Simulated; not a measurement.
**TaN: response to strain**

Aim: deform TaN (zz strain of +1 %) and compute stress, forces and field gradients with LAPW, PAW and all-electron datasets made for the crystal.

Computed with an electronic-structure code (DFT PBE, scalar-relativistic, unless a step's input says otherwise).

## 1. The structure to begin with

Symmetry: P-6m2, No. 187, hexagonal system. Conventional cell: a = 2.938 Å, b = 2.938 Å, c = 2.883 Å, α = 90.00°, β = 90.00°, γ = 120.00°. Ta (site symmetry -6m2) is surrounded by 6 N at 2.23 Å. Around N (site symmetry -6m2) lie 6 Ta at 2.23 Å.

Coordinates:

```cif
data_structure
_symmetry_space_group_name_H-M 'P 1'
_symmetry_Int_Tables_number 1
_cell_length_a 2.9380
_cell_length_b 2.9380
_cell_length_c 2.8830
_cell_angle_alpha 90.000
_cell_angle_beta 90.000
_cell_angle_gamma 120.000
_cell_volume 21.55
loop_
_atom_site_label
_atom_site_type_symbol
_atom_site_fract_x
_atom_site_fract_y
_atom_site_fract_z
_atom_site_occupancy
Ta1 Ta 0.33333 0.66667 0.50000 1
N1 N 0.00000 0.00000 0.00000 1
```

Atoms are numbered in the order of the input: Ta1, N2.

## 2. After the deformation

Space group P-6m2 before, P-6m2 after.

## 3. LAPW, all electrons

Input file input.yaml:

```yaml
crystal:
  lattice:
    - [2.9379988584, 0.0, 0.0]
    - [-1.4689994292, 2.5443816477, 0.0]
    - [0.0, 0.0, 2.91183]
  atoms:
    - { symbol: Ta, position: [0.3333333333, 0.6666666667, 0.5] }
    - { symbol: "N", position: [0.0, 0.0, 0.0] }
kpoints:
  mp_grid: { grid: [12, 12, 10] }
  band_path:
    path:
      - [0.0, 0.0, 0.0]
      - [0.5, 0.0, 0.0]
      - [0.3333333333, 0.3333333333, 0.0]
      - [0.0, 0.0, 0.0]
      - [0.0, 0.0, 0.5]
      - [0.5, 0.0, 0.5]
      - [0.3333333333, 0.3333333333, 0.5]
      - [0.0, 0.0, 0.5]
      - [0.5, 0.0, 0.5]
    npoints: 5
scf:
  occupations: { method: fermi_dirac, width: 0.02 }
hamiltonian:
  xc: pbe
  pseudopotentials: { kind: all_electron, lapw: { basis_error: 0.0005 } }
output:
  forces: true
  stress: true
  eigenvalues: true
```

On the command line:

```
$ dft run input.yaml --threads 1 --pin off --max-ram 3072MiB --backend cpu --events-out ev --progress --plain --runs-dir out
```

What it wrote, shortened:

```text
LAPW: plane waves up to 9.916 Å⁻¹, error target 5.0e-4 eV per atom; small_component_spin mean_spin; N in spheres of 0.951 Å, 7 of its electrons in bands, Dirac shells []; Ta in spheres of 1.285 Å, 43 of its electrons in bands, Dirac shells []
[...]
Pseudopotentials: kind: all_electron
Pseudopotential: Ta, LAPW, valence charge 43, Koelling and Harmon's equation, gaussian nucleus
Pseudopotential: N, LAPW, valence charge 7, Koelling and Harmon's equation, gaussian nucleus
Functional definition: PBE
[...]
Crystal: 2 atoms, lattice volume = 21.767 Å³
Basis set: ecut = 374.59556331509793 eV, 381 PW (Γ), exchange–correlation at level 2
Bands: 30, of which v1, the nominal top of the filled ones, is band 25 counted from 1 (24 counted from 0)
Symmetry: 12 space group operations
Space group: P-6m2 (ITA 187), of the structure as read, at distance tolerance 2.8e-5 Å
k-points: 114 of 1440 (time reversal used)
[...]
SCF iter   1: F=—  HF=-426062.869702 eV  |F-HF|=—  |Δ(HF+E_count)|=         —  Δρ=1.16e-1  dr2=3.35e0  ethr=6.71e-3  ⟨swp⟩=2.0  Hψ=21587  notcnv=0
[...]
the basis was enlarged: its passes take 2.8 MiB over the memory plan, 1 of 1 planned eigensolver slots
[...]
SCF iter   8: F=-426061.500130 eV  HF=-426061.500130 eV  |F-HF|=9.31e-9  |Δ(HF+E_count)|=   1.79e-7  Δρ=8.30e-6  dr2=1.22e-8  ethr=7.04e-10  ⟨swp⟩=3.0  Hψ=10632  notcnv=0
[...]
NSCF: frozen V_eff on 41 k-points
SCF converged after 8 iterations
Free energy (F): -426061.500130 eV
[...]
E sigma→0 (E₀):  -426061.500081 eV
Entropy (-TS):   -0.000097 eV (-0.049 meV/atom)
Fermi energy:    25.284150 eV
[...]
--- Forces (eV/Å), atoms counted from 1 ---
  atom   1  Ta    -0.00000000     0.00000000     0.00000000
  atom   2  N      0.00000000    -0.00000000     0.00000000
[...]
--- Stress (GPa, compression-positive) ---
        2.998468       0.000000       0.000000
        0.000000       2.998468       0.000000
        0.000000       0.000000      -2.544377
  P = ⅓ Tr σ = 1.1509 GPa (11.509 kbar)
--- Band table (eV; the first three rows and the last of 114) ---
[...]
```

Run time: 49 s. Hardware: 1 thread of Intel Xeon Platinum 8375C at 2.90GHz (Ice Lake), shared host; peak memory 0.51 GiB.

In short: pressure 1.15 GPa; no gap.

## 4. Frozen-core PAW

Input file input.yaml:

```yaml
crystal:
  lattice:
    - [2.9379988584, 0.0, 0.0]
    - [-1.4689994292, 2.5443816477, 0.0]
    - [0.0, 0.0, 2.91183]
  atoms:
    - { symbol: Ta, position: [0.3333333333, 0.6666666667, 0.5] }
    - { symbol: "N", position: [0.0, 0.0, 0.0] }
kpoints:
  mp_grid: { grid: [12, 12, 10] }
scf:
  occupations: { method: fermi_dirac, width: 0.02 }
hamiltonian:
  xc: pbe
  pseudopotentials: { kind: paw }
output:
  forces: true
  stress: true
  eigenvalues: true
  efg: { contact_densities: true }
```

On the command line:

```
$ dft run input.yaml --threads 1 --pin off --max-ram 3072MiB --backend cpu --events-out ev --progress --plain --runs-dir out
```

What it wrote, shortened:

```text
Ta: output.efg is read without spin–orbit coupling, which moves field gradients at and beside such atoms by some per cent and up to a factor of two; PAW files take it under magnetization.noncollinear and magnetization.spin_orbit
[...]
Pseudopotentials: kind: paw
Pseudopotential: Ta, paw, valence charge 13, recommended cutoff 420 eV (normal)
Pseudopotential: N, paw, valence charge 5, recommended cutoff 420 eV (normal)
Functional definition: PBE
[...]
Crystal: 2 atoms, lattice volume = 21.767 Å³
Basis set: ecut = 420 eV, 405 PW (Γ), exchange–correlation on 40×40×40 points (8 copies of the dense FFT grid, shifted against one another)
Bands: 13, of which v1, the nominal top of the filled ones, is band 9 counted from 1 (8 counted from 0)
Symmetry: 12 space group operations
Space group: P-6m2 (ITA 187), of the structure as read, at distance tolerance 2.8e-5 Å
[...]
--- Forces (eV/Å), atoms counted from 1 ---
  atom   1  Ta     0.00000000    -0.00000000     0.00000000
  atom   2  N      0.00000000    -0.00000000     0.00000000
[...]
--- Stress (GPa, compression-positive) ---
        2.817719       0.000000       0.000000
        0.000000       2.817719       0.000000
        0.000000       0.000000      -2.763623
  P = ⅓ Tr σ = 0.9573 GPa (9.573 kbar)
--- PAW observables at the nuclei: V_zz in 10²¹ V/m², potentials from the cell's mean, atoms counted from 1 ---
  atom   1  Ta V_zz =    +6.148770   η = 0.0000   by run symmetry: allowed
            electrostatic potential = -14500.782592 V   contact ρ = 8154445.917679 e/Å³
  atom   2  N  V_zz =    +0.296582   η = 0.0000   by run symmetry: allowed
            electrostatic potential = -529.168549 V   contact ρ = 1414.128677 e/Å³
--- Band table (eV; the first three rows and the last of 114) ---
  k-point 0: bands = ["-48.4573", "-14.8266", "-14.5333", "-14.5333", "2.3449", "15.5710", "15.5710", "15.8342", "17.0347", "22.2258", "23.4952", "23.4952", "23.9611"]
[...]
```

Wall time 5.1 s (1 thread of Intel Xeon Platinum 8375C at 2.90GHz (Ice Lake), shared host); peak memory 0.4 GiB.

In short: pressure 0.96 GPa; no gap; Vzz Ta1 6.15 (η = 0.00), N2 0.30 (η = 0.00) (10²¹ V/m²).

## 5. Datasets made for this crystal

input.yaml, as its differences from that of step 4:

```diff
@@ -14,3 +14,3 @@
   xc: pbe
-  pseudopotentials: { kind: paw }
+  pseudopotentials: { kind: all_electron, datasets: crystal }
 output:
```

On the command line:

```
$ dft run input.yaml --threads 1 --pin off --max-ram 3072MiB --backend cpu --events-out ev --progress --plain --runs-dir out
```

What it wrote, shortened:

```text
[...]
band count auto-derived: 22 (N_el = 32.0; filled up to band 16; 20 by the electrons, moments and atoms)
Ta: output.efg is read without spin–orbit coupling, which moves field gradients at and beside such atoms by some per cent and up to a factor of two; PAW files take it under magnetization.noncollinear and magnetization.spin_orbit
[...]
Pseudopotentials: kind: all_electron
Pseudopotential: Ta, paw, valence charge 27, recommended cutoff 460 eV (normal), Koelling and Harmon's equation, gaussian nucleus
Pseudopotential: N, paw, valence charge 5, recommended cutoff 460 eV (normal), Koelling and Harmon's equation, gaussian nucleus
Functional definition: PBE
[...]
Crystal: 2 atoms, lattice volume = 21.767 Å³
Basis set: ecut = 460 eV, 491 PW (Γ), exchange–correlation on 48×48×48 points (8 copies of the dense FFT grid, shifted against one another)
[...]
  atom   1  Ta    -0.00000000    -0.00000000     0.00000000
  atom   2  N      0.00000000    -0.00000000     0.00000000
[...]
--- Stress (GPa, compression-positive) ---
        2.999666       0.000000       0.000000
        0.000000       2.999666       0.000000
        0.000000       0.000000      -2.543034
  P = ⅓ Tr σ = 1.1521 GPa (11.521 kbar)
--- PAW observables at the nuclei: V_zz in 10²¹ V/m², potentials from the cell's mean, atoms counted from 1 ---
  atom   1  Ta V_zz =    +6.705550   η = 0.0000   by run symmetry: allowed
            electrostatic potential = -14500.588990 V   contact ρ = 8150585.381820 e/Å³
  atom   2  N  V_zz =    +0.280733   η = 0.0000   by run symmetry: allowed
            electrostatic potential = -529.222030 V   contact ρ = 1414.390509 e/Å³
--- Band table (eV; the first three rows and the last of 114) ---
  k-point 0: bands = ["-43.3142", "-9.6795", "-9.3932", "-9.3932", "4.9338", "4.9482", "4.9482", "4.9549", "4.9549", "4.9653", "5.0380", "7.5254", "20.7308", "20.7308", "20.9931", "22.1988", "27.3850", "28.6482", "28.6482", "29.1183"]
[...]
```

Run time: 26 s. Hardware: 1 thread of Intel Xeon Platinum 8375C at 2.90GHz (Ice Lake), shared host; peak memory 0.75 GiB.

In short: pressure 1.15 GPa; no gap; Vzz Ta1 6.71 (η = 0.00), N2 0.28 (η = 0.00) (10²¹ V/m²).

## 6. Stress and forces compared

Stress (GPa, compression positive):

| method | xx | yy | zz | yz | xz | xy |
| --- | --- | --- | --- | --- | --- | --- |
| LAPW | 3.00 | 3.00 | -2.54 | 0.00 | 0.00 | 0.00 |
| PAW | 2.82 | 2.82 | -2.76 | 0.00 | 0.00 | 0.00 |
| crystal datasets | 3.00 | 3.00 | -2.54 | 0.00 | 0.00 | 0.00 |

| method | pressure (GPa) | Vzz Ta1 (10²¹ V/m²) | Vzz N2 (10²¹ V/m²) | SCF cycles, all passes |
| --- | --- | --- | --- | --- |
| LAPW | 1.15 | – | – | 8 |
| PAW | 0.96 | 6.15 | 0.30 | 6 |
| crystal datasets | 1.15 | 6.71 | 0.28 | 9 |

## 7. Results

```
                                 quantity                                           value
                                 pressure  LAPW 1.15, PAW 0.96, crystal datasets 1.15 GPa
largest shear or deviatoric stress (LAPW)                                        3.70 GPa
```

In words: The largest part of the stress beyond the pressure is 3.70 GPa in size, in the zz component; the atoms are carried along and not relaxed. No run of the undeformed cell stands beside it, so the pressure holds what the given cell had before the change. PAW: stress within 0.22 GPa of LAPW. Crystal datasets: stress within 0.01 GPa of LAPW. Spin-orbit coupling is left out, though the cell holds Ta; in elements this heavy it can shift bands and gaps by tenths of an eV.
